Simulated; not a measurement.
# KTaO3: response to strain, part 2 of 2

KTaO3 is deformed so: zz strain of -3 %. What stress and forces result, by LAPW, PAW and all-electron datasets made for the crystal?

DFT LDA; a database cell (COD). «Crystal datasets» are all-electron PAW datasets made for this crystal.

## Step 4: PAW on the default files

input.yaml

```yaml
crystal:
  lattice:
    - [3.9883, 0.0, 0.0]
    - [0.0, 3.9883, 0.0]
    - [0.0, 0.0, 3.868651]
  atoms:
    - { symbol: K, position: [0.5, 0.5, 0.5] }
    - { symbol: Ta, position: [0.0, 0.0, 0.0] }
    - { symbol: O, position: [0.5, 0.0, 0.0] }
    - { symbol: O, position: [0.0, 0.5, 0.0] }
    - { symbol: O, position: [0.0, 0.0, 0.5] }
kpoints:
  mp_grid: { grid: [5, 5, 5] }
scf:
  occupations: { method: fermi_dirac, width: 0.01 }
hamiltonian:
  xc: lda
  pseudopotentials: { kind: paw }
output:
  forces: true
  stress: true
  eigenvalues: true
  efg: { contact_densities: true }
  write_density: true
  write_potential: true
  elf: true
  volumetric_format: npy
```

Command:

```sh
$ dft run input.yaml --threads 2 --pin off --max-ram 8192MiB --backend cpu --events-out ev --progress --plain --runs-dir out
```

Output:

```text
Ta: output.efg is read without spin–orbit coupling, which moves field gradients at and beside such atoms by some per cent and up to a factor of two; PAW files take it under magnetization.noncollinear and magnetization.spin_orbit
Engine: dft
Pseudopotentials: kind: paw
Pseudopotential: K, paw, valence charge 9, recommended cutoff 420 eV (normal)
Pseudopotential: Ta, paw, valence charge 13, recommended cutoff 420 eV (normal)
Pseudopotential: O, paw, valence charge 6, recommended cutoff 420 eV (normal)
Functional definition: SPW92
  exchange = slater_x
  correlation = pw_c
Crystal: 5 atoms, lattice volume = 61.537 Å³
Basis set: ecut = 420 eV, 1221 PW (Γ)
Bands: 25, of which v1, the nominal top of the filled ones, is band 20 counted from 1 (19 counted from 0)
Symmetry: 16 space group operations
Space group: P4/mmm (ITA 123), of the structure as read, at distance tolerance 3.9e-5 Å
k-points: 18 of 125
Non-local potential: K, projectors of the file, l = 0: 3, l = 1: 2, l = 2: 2
Non-local potential: Ta, projectors of the file, l = 0: 3, l = 1: 2, l = 2: 2, l = 3: 1
Non-local potential: O, projectors of the file, l = 0: 2, l = 1: 2, l = 2: 1
PAW form: soft (Blöchl's): semilocal exchange-correlation on the pseudo side does not see the compensation charge
PAW frozen core: K, regenerated for the run's functional, and the local potential with it (the file was generated under x = pbe(κ = 0.804, μ = 0.2195149727645171), c = pbe(β = 0.06672455060314922))
PAW frozen core: Ta, regenerated for the run's functional, and the local potential with it (the file was generated under x = pbe(κ = 0.804, μ = 0.2195149727645171), c = pbe(β = 0.06672455060314922))
PAW frozen core: O, regenerated for the run's functional, and the local potential with it (the file was generated under x = pbe(κ = 0.804, μ = 0.2195149727645171), c = pbe(β = 0.06672455060314922))
PAW one-centre angular grid: K, 110 points (default); XC on 64 Gauss nodes
PAW one-centre angular grid: Ta, 590 points (default); XC on 64 Gauss nodes
PAW one-centre angular grid: O, 110 points (default); XC on 64 Gauss nodes
Initial density: superposition of atomic densities (neutral atoms: chi_scale 0, normalization atom), corrected by the library's trained network
Initial wavefunctions: pseudopotential atomic-orbital guess
Functional: x = slater, c = lda
SCF iter   1: F=—  HF=-12851.021511 eV  |F-HF|=—  |Δ(HF+E_count)|=         —  Δρ=1.96e-2  dr2=2.20e-1  ethr=1.77e-3  ⟨swp⟩=6.4  Hψ=2254  notcnv=0
preconditioner: auto → Resta (q_TF=auto, 2.539 Å⁻¹)  ε∞=4.9  [insulator: Δε(μ)=1.888 eV  Ē_g=13.154 eV  σ=0.010 eV  W_gap=1.00  n_scr=18 (ndim 8)  ℏωp=25.9 eV  f_vac=0.011  D(μ)=0.00/eV (n_scr^D=0)  ε∞_Penn≈4.9]
SCF iter   2: F=—  HF=-12850.972689 eV  |F-HF|=—  |Δ(HF+E_count)|=   4.88e-2  Δρ=6.52e-3  dr2=1.28e-2  ethr=5.51e-4  ⟨swp⟩=2.1  Hψ=822  notcnv=0  defer=18
SCF iter   3: F=—  HF=-12850.969326 eV  |F-HF|=—  |Δ(HF+E_count)|=   3.36e-3  Δρ=2.55e-3  dr2=2.19e-3  ethr=3.20e-5  ⟨swp⟩=2.1  Hψ=766  notcnv=0  defer=18
SCF iter   4: F=—  HF=-12850.968743 eV  |F-HF|=—  |Δ(HF+E_count)|=   5.82e-4  Δρ=5.80e-4  dr2=1.50e-4  ethr=5.47e-6  ⟨swp⟩=2.0  Hψ=720  notcnv=0  defer=18
SCF iter   5: F=—  HF=-12850.968722 eV  |F-HF|=—  |Δ(HF+E_count)|=   2.16e-5  Δρ=2.00e-4  dr2=1.91e-5  ethr=3.75e-7  ⟨swp⟩=2.0  Hψ=683  notcnv=0  defer=18
SCF iter   6: F=—  HF=-12850.968724 eV  |F-HF|=—  |Δ(HF+E_count)|=   2.66e-6  Δρ=4.29e-5  dr2=1.28e-6  ethr=4.77e-8  ⟨swp⟩=2.2  Hψ=597  notcnv=0  defer=18
SCF iter   7: F=—  HF=-12850.968725 eV  |F-HF|=—  |Δ(HF+E_count)|=   2.18e-7  Δρ=1.10e-5  dr2=1.03e-7  ethr=3.20e-9  ⟨swp⟩=2.2  Hψ=691  notcnv=0  defer=18
SCF iter   8: F=-12850.968725 eV  HF=-12850.968725 eV  |F-HF|=2.31e-10  |Δ(HF+E_count)|=   1.92e-9  Δρ=2.00e-6  dr2=2.20e-9  ethr=2.50e-10  ⟨swp⟩=12.6  Hψ=2888  notcnv=0
SCF 1 converged in 8 iterations: F = -12850.968725 eV  dr2 = 2.20e-9
SCF converged after 8 iterations
Free energy (F): -12850.968725 eV
Harris-Foulkes:  -12850.968725 eV  (|F-HF|=2.31e-10)
Internal energy: -12850.968725 eV  (E = F + TS)
E sigma→0 (E₀):  -12850.968725 eV
Fermi energy:    9.826494 eV
--- Per-component energies (eV) ---
  E_band       = -246.918540
  E_kinetic    = 1144.486002
  E_local      = -2191.804083  (includes V_loc(G=0)·N_el)
  E_nonlocal   = 185.434853
  E_hartree    = 761.780435
  E_xc         = -568.403651
  E_vxc        = -648.699956  (∫ρ·V_xc dr)
  E_paw        = -9333.829194  (= ΣΔE_a)
  E_vpaw       = -259.903919  (= ΣTr[D̂ρ^β])
  E_aug_tail   = 0.007515  (compensation charges beyond the density's cutoff)
  E_ewald      = -2849.447768
  E_core_change = 0.807167  (= ΣΔE_core)
  E_smearing   = -0.000000  (= −TS)
  E_closure    = 0.000000  (closes the sum)
  Σ components = -12850.968725   (vs F -12850.968725, Δ=0.00e0)
--- Forces (eV/Å), atoms counted from 1 ---
  atom   1  K      0.00000000     0.00000000     0.00000000
  atom   2  Ta    -0.00000000     0.00000000     0.00000000
  atom   3  O      0.00000000     0.00000000     0.00000000
  atom   4  O      0.00000000    -0.00000000     0.00000000
  atom   5  O     -0.00000000    -0.00000000     0.00000000
  max |Σ_I F_I| component: 1.18e-29 eV/Å
--- Stress (GPa, compression-positive) ---
       -3.328347       0.000000       0.000000
        0.000000      -3.328347       0.000000
        0.000000       0.000000       9.809267
  P = ⅓ Tr σ = 1.0509 GPa (10.509 kbar)
--- PAW observables at the nuclei: V_zz in 10²¹ V/m², potentials from the cell's mean, atoms counted from 1 ---
  atom   1  K  V_zz =    -0.289282   η = 0.0000   by run symmetry: allowed
            electrostatic potential = -2072.581782 V   contact ρ = 34516.792432 e/Å³
  atom   2  Ta V_zz =   -18.841619   η = 0.0000   by run symmetry: allowed
            electrostatic potential = -14488.261392 V   contact ρ = 8123746.307153 e/Å³
  atom   3  O  V_zz =    +1.966464   η = 0.3872   by run symmetry: allowed
            electrostatic potential = -626.588726 V   contact ρ = 2124.343153 e/Å³
  atom   4  O  V_zz =    +1.966464   η = 0.3872   by run symmetry: allowed
            electrostatic potential = -626.588726 V   contact ρ = 2124.343153 e/Å³
  atom   5  O  V_zz =    +0.126918   η = 0.0000   by run symmetry: allowed
            electrostatic potential = -626.529780 V   contact ρ = 2124.444347 e/Å³
--- Band table (eV; the first three rows and the last of 18) ---
  k-point 0: bands = ["-58.4141", "-25.0545", "-24.9801", "-24.9801", "-18.0591", "-8.6195", "-7.8802", "-7.6556", "-1.8477", "-1.8477", "-1.7923", "6.3439", "6.3439", "6.5425", "7.6486", "7.6486", "7.8264", "8.2235", "8.2235", "8.2610", "10.9210", "10.9696", "10.9696", "15.3452", "15.7323"]
  k-point 1: bands = ["-58.4139", "-25.1002", "-24.9780", "-24.9780", "-18.0447", "-8.3786", "-7.7148", "-7.6436", "-1.8288", "-1.8288", "-1.7387", "5.3774", "6.2152", "6.2152", "7.0580", "7.0580", "7.3969", "7.6096", "8.1114", "8.1114", "10.9913", "12.2047", "12.2047", "15.7565", "15.9633"]
  k-point 2: bands = ["-58.4136", "-25.1727", "-24.9747", "-24.9747", "-18.0216", "-8.3007", "-7.6240", "-6.9968", "-1.7980", "-1.7980", "-1.6497", "3.2752", "5.8869", "5.8869", "6.5577", "6.5577", "6.7553", "7.2895", "8.0249", "8.0249", "11.1110", "13.9606", "13.9606", "15.7809", "17.1557"]
  k-point 17: bands = ["-58.4129", "-25.1640", "-25.0505", "-25.0503", "-17.9901", "-7.0278", "-6.8561", "-6.7972", "-2.0995", "-2.0827", "-1.9929", "3.2904", "3.7019", "3.7917", "4.6627", "4.7925", "5.0941", "8.5972", "8.6058", "8.7111", "14.9053", "15.1414", "15.1959", "17.9759", "18.1514"]
```

Wall time 3.1 s (2 threads of Arm Neoverse V1, shared host); peak memory 0.4 GiB.

Read from it: pressure 1.05 GPa; gap on the k mesh 2.21 eV (an odd mesh misses the zone boundary); Vzz K1 -0.29 (η = 0.00), Ta2 -18.84 (η = 0.00), O3 1.97 (η = 0.39), O5 0.13 (η = 0.00) (10²¹ V/m²).

Density in a lattice plane of the grid's cell (edges 3.99 and 3.87 Å, at 0.000 of the third edge), which holds Ta and O.

Values in e/Å³, 12 rows by 12 columns:
```
4.36 4.16 2.14 0.65 1.24 3.51 5.38 3.51 1.24 0.65 2.14 4.16
3.07 2.26 0.89 0.34 0.54 1.12 1.64 1.12 0.54 0.34 0.89 2.26
1.02 0.73 0.36 0.19 0.20 0.28 0.34 0.28 0.20 0.19 0.36 0.73
2.00 1.33 0.54 0.19 0.10 0.09 0.10 0.09 0.10 0.19 0.54 1.33
5.57 3.54 1.06 0.25 0.08 0.04 0.04 0.04 0.08 0.25 1.06 3.54
7.70 5.23 1.49 0.29 0.08 0.04 0.03 0.04 0.08 0.29 1.49 5.23
5.57 3.54 1.06 0.25 0.08 0.04 0.04 0.04 0.08 0.25 1.06 3.54
2.00 1.33 0.54 0.19 0.10 0.09 0.10 0.09 0.10 0.19 0.54 1.33
1.02 0.73 0.36 0.19 0.20 0.28 0.34 0.28 0.20 0.19 0.36 0.73
3.07 2.26 0.89 0.34 0.54 1.12 1.64 1.12 0.54 0.34 0.89 2.26
4.36 4.16 2.14 0.65 1.24 3.51 5.38 3.51 1.24 0.65 2.14 4.16
3.06 4.35 2.88 0.87 1.79 5.33 7.66 5.33 1.79 0.87 2.88 4.35
```
Columns run along the first of these edges and rows up along the second, over one cell in 12 and 12 even steps from the bottom left corner. Atoms in the plane (fractional): Ta at (0.00, 0.00), O at (0.50, 0.00), O at (0.00, 0.50).

ELF in the same plane.

Ten even steps from '0' (0.00) to '9' (0.83):
```
136874258986468985247863
678863258999899985236887
988742147999999974124788
554321135789998753112345
222111113467776431111122
666542111134443111124566
999985310001110001358999
899997521000000012579999
568998631000000013689986
247998741000000014789974
568998631000000013689986
899997521000000012579999
999985310001110001358999
666542111134443111124566
222111113467776431111122
554321135789998753112345
988742147999999974124788
678863258999899985236887
136874258986468985247863
015875268974247986257851
```
Columns run along the first of these edges and rows up along the second, over one cell in 24 and 20 even steps from the bottom left corner. Atoms in the plane (fractional): Ta at (0.00, 0.00), O at (0.50, 0.00), O at (0.00, 0.50).

Both are smooth fields of the valence electrons: close to the nuclei they are not physical.

Maxima of ELF outside the ion cores: 0.83 in the shell around O, 0.6 Å from O.

## Step 5: All-electron PAW on datasets made for the crystal

Changes to input.yaml since step 4:

```diff
@@ -17,3 +17,3 @@
   xc: lda
-  pseudopotentials: { kind: paw }
+  pseudopotentials: { kind: all_electron, datasets: crystal }
 output:
@@ -23,5 +23 @@
   efg: { contact_densities: true }
-  write_density: true
-  write_potential: true
-  elf: true
-  volumetric_format: npy
```

Command:

```sh
$ dft run input.yaml --threads 2 --pin off --max-ram 8192MiB --backend cpu --events-out ev --progress --plain --runs-dir out
```

Output (excerpt; [...] marks lines left out):

```text
[...]
Ta: output.efg is read without spin–orbit coupling, which moves field gradients at and beside such atoms by some per cent and up to a factor of two; PAW files take it under magnetization.noncollinear and magnetization.spin_orbit
[...]
[... 1 set-up line as earlier in the session ...]
Pseudopotential: K, paw, valence charge 9, recommended cutoff 560 eV (normal), Koelling and Harmon's equation, gaussian nucleus
Pseudopotential: Ta, paw, valence charge 27, recommended cutoff 560 eV (normal), Koelling and Harmon's equation, gaussian nucleus
Pseudopotential: O, paw, valence charge 6, recommended cutoff 560 eV (normal), Koelling and Harmon's equation, gaussian nucleus
[... 1 set-up line as earlier in the session ...]
[...]
Crystal: 5 atoms, lattice volume = 61.537 Å³
Basis set: ecut = 560 eV, 1863 PW (Γ)
Bands: 33, of which v1, the nominal top of the filled ones, is band 27 counted from 1 (26 counted from 0)
[...]
--- Stress (GPa, compression-positive) ---
       -3.257020       0.000000       0.000000
        0.000000      -3.257020       0.000000
        0.000000       0.000000       9.856677
  P = ⅓ Tr σ = 1.1142 GPa (11.142 kbar)
--- PAW observables at the nuclei: V_zz in 10²¹ V/m², potentials from the cell's mean, atoms counted from 1 ---
  atom   1  K  V_zz =    -0.284178   η = 0.0000   by run symmetry: allowed
            electrostatic potential = -2069.354802 V   contact ρ = 34556.533605 e/Å³
  atom   2  Ta V_zz =   -17.524333   η = 0.0000   by run symmetry: allowed
            electrostatic potential = -14482.215936 V   contact ρ = 8119608.071499 e/Å³
  atom   3  O  V_zz =    +1.843667   η = 0.4088   by run symmetry: allowed
            electrostatic potential = -624.547547 V   contact ρ = 2124.857385 e/Å³
[...]
            electrostatic potential = -624.547547 V   contact ρ = 2124.857385 e/Å³
[...]
            electrostatic potential = -624.469038 V   contact ρ = 2124.959956 e/Å³
--- Band table (eV; the first three rows and the last of 18) ---
[...]
```

It took 9.6 s on 2 threads of Arm Neoverse V1, shared host; peak memory 0.73 GiB.

This run gives: pressure 1.11 GPa; gap on the k mesh 2.21 eV (an odd mesh misses the zone boundary); Vzz K1 -0.28 (η = 0.00), Ta2 -17.52 (η = 0.00), O3 1.84 (η = 0.41), O5 0.03 (η = 0.00) (10²¹ V/m²).

## Step 6: Side by side

Stress (GPa, compression positive):

```
          method     xx     yy    zz    yz    xz    xy
            LAPW  -3.26  -3.26  9.86  0.00  0.00  0.00
             PAW  -3.33  -3.33  9.81  0.00  0.00  0.00
crystal datasets  -3.26  -3.26  9.86  0.00  0.00  0.00
```

```
          method  pressure (GPa)  gap on the k mesh (eV)  Vzz K1 (10²¹ V/m²)  Vzz Ta2 (10²¹ V/m²)  Vzz O3 (10²¹ V/m²)  SCF cycles, all passes
            LAPW            1.11                    2.21                   –                    –                   –                      12
             PAW            1.05                    2.21               -0.29               -18.84                1.97                       8
crystal datasets            1.11                    2.21               -0.28               -17.52                1.84                      10
```

## Step 7: Summary of results

The summary covers parts 1 to 2.

```
                                 quantity                                           value
                                 pressure  LAPW 1.11, PAW 1.05, crystal datasets 1.11 GPa
largest shear or deviatoric stress (LAPW)                                        8.74 GPa
```

**Reading.** The largest part of the stress beyond the pressure is 8.74 GPa in size, in the zz component; the atoms are carried along and not relaxed. No run of the undeformed cell stands beside it, so the pressure holds what the given cell had before the change. PAW: stress within 0.07 GPa of LAPW. Crystal datasets: stress within 0.01 GPa of LAPW. Spin-orbit coupling is left out, though the cell holds Ta; in elements this heavy it can shift bands and gaps by tenths of an eV.

The gaps are Kohn-Sham values of a semilocal functional, not quasiparticle or optical gaps. Such gaps usually fall short of the measured ones.
